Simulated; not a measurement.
Program: an electronic-structure code.

Input file:

```yaml
accuracy: low
crystal:
  lattice:
    - [4.433, -5.6855, 0.0]
    - [4.433, 5.6855, 0.0]
    - [0.0, 0.0, 10.44]
  atoms:
    - { symbol: Ca, position: [0.85519623, 0.05007265, 0.12047963] }
    - { symbol: Ca, position: [0.07847912, 0.92355031, 0.38878082] }
    - { symbol: Ca, position: [0.8685553, 0.59367263, 0.12905164] }
    - { symbol: Ca, position: [0.14910894, 0.43677737, 0.37199453] }
    - { symbol: Ca, position: [0.5614454, 0.81809495, 0.39040552] }
    - { symbol: Ca, position: [0.42632626, 0.19627, 0.14254947] }
    - { symbol: Sn, position: [0.3312943, 0.7262859, 0.10942716] }
    - { symbol: Sn, position: [0.72284981, 0.23976237, 0.38057735] }
    - { symbol: H, position: [0.80015217, 0.82477724, 0.26270513] }
    - { symbol: H, position: [0.84132181, 0.81278344, -0.01897977] }
    - { symbol: H, position: [0.11504457, 0.24823289, 0.18373352] }
    - { symbol: Ca, position: [0.92925808, 0.13413151, 0.63107097] }
    - { symbol: Ca, position: [0.07793446, 0.88695086, 0.85697998] }
    - { symbol: Ca, position: [0.7960306, 0.56768496, 0.61427327] }
    - { symbol: Ca, position: [0.18226606, 0.42690894, 0.87931623] }
    - { symbol: Ca, position: [0.57622254, 0.87775943, 0.858446] }
    - { symbol: Ca, position: [0.4304939, 0.16233687, 0.6118228] }
    - { symbol: Sn, position: [0.27804493, 0.66035712, 0.63429194] }
    - { symbol: Sn, position: [0.69176798, 0.34770082, 0.87789251] }
    - { symbol: H, position: [0.20393706, 0.20189212, 0.4931994] }
    - { symbol: H, position: [0.81272227, 0.83642936, 0.75231594] }
    - { symbol: H, position: [0.81440967, 0.87530429, 0.50624395] }
    - { symbol: H, position: [0.17287929, 0.15043452, 0.75499997] }
basis:
  ecutwfc: 420.0
kpoints:
  mp_grid: { grid: [1, 1, 1] }
hamiltonian:
  xc: pbe
scf:
  occupations: { method: fermi_dirac, width: 0.05 }
  lower_state_search: "off"
  max_iter: 5
md:
  timestep: 0.75
  n_steps: 25
  ensemble: nvt_nose_hoover
  temperature: 650.0
  initial_velocities: maxwell_boltzmann
  seed: 577957
  nose_hoover: { tau: 100.0, chain_length: 1 }
```

Run as:

```bash
$ dft run input.yaml --threads 1 --pin off --max-ram 3072MiB --backend cpu --events-out ev --progress --plain --runs-dir out
```

Does this input run?

The calculation stopped without meeting its thresholds.

```
[...]
Error: did not converge after 5 iterations: dr2 = 6.22e-5 (threshold 2.30e-8), under the density mixer `msr1`, which `scf.mixing.algorithm: auto` chose by the deck's other keys (type `scf.mixing.algorithm: msr1` to keep it); raise `scf.max_iter`, which need not help a stalled SCF, or adjust the mixing (`scf.mixing`) or, under a smearing, its width (`scf.occupations.width`, in either direction: another width is another result); this run sums exchange and correlation on more points than the dense …
```

The PBE dynamics run behind this (23 atoms in its input) lasted 3 s of wall time on one thread of Arm Neoverse V2, with a peak memory of 0.49 GiB. The host was shared with other jobs. The program was a development build.
